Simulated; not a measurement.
## MoRh: the effect of functional

MoRh:

```xyz
2
Lattice="2.8139 0.0000 0.0000 -1.4070 2.4369 0.0000 0.0000 0.0000 4.4668" Properties=species:S:1:pos:R:3 pbc="T T T"
Rh    0.0000    1.6246    0.0000
Mo    0.0000    0.0000    2.2334
```

The cell comes from a database or a generator and needn't be the stable form of this composition.

The cell isn't the ideal one: volume scaled by 1.02.

Alike in all runs:

```yaml
Program: an electronic-structure code
Task: single point
Potentials_or_basis: all-electron LAPW, scalar-relativistic
Basis_error_allowed: 0.001 eV/atom
k_mesh: 11 × 11 × 6
Occupations: fermi-dirac, width 0.05 eV
Spin: no spin polarisation
```

```csv
functional,cutoff,pressure (GPa)
LDA,252 eV (chosen from the basis error),-21.8
PBEsol,253 eV (chosen from the basis error),-16.9
r2SCAN,253 eV (chosen from the basis error),?
```

Task: What does the run with functional r2SCAN give?

Result: Pressure -13.0 GPa.

Wall times with 2 atoms in the input: LDA single point, 70 s; PBEsol single point, 78 s; r2SCAN single point, 82 s. They ran on one thread of Intel Xeon at 2.5 GHz (Skylake/Cascade Lake). This isn't a like-for-like benchmark. The hosts were shared, so the times are rough. The program was a development build.
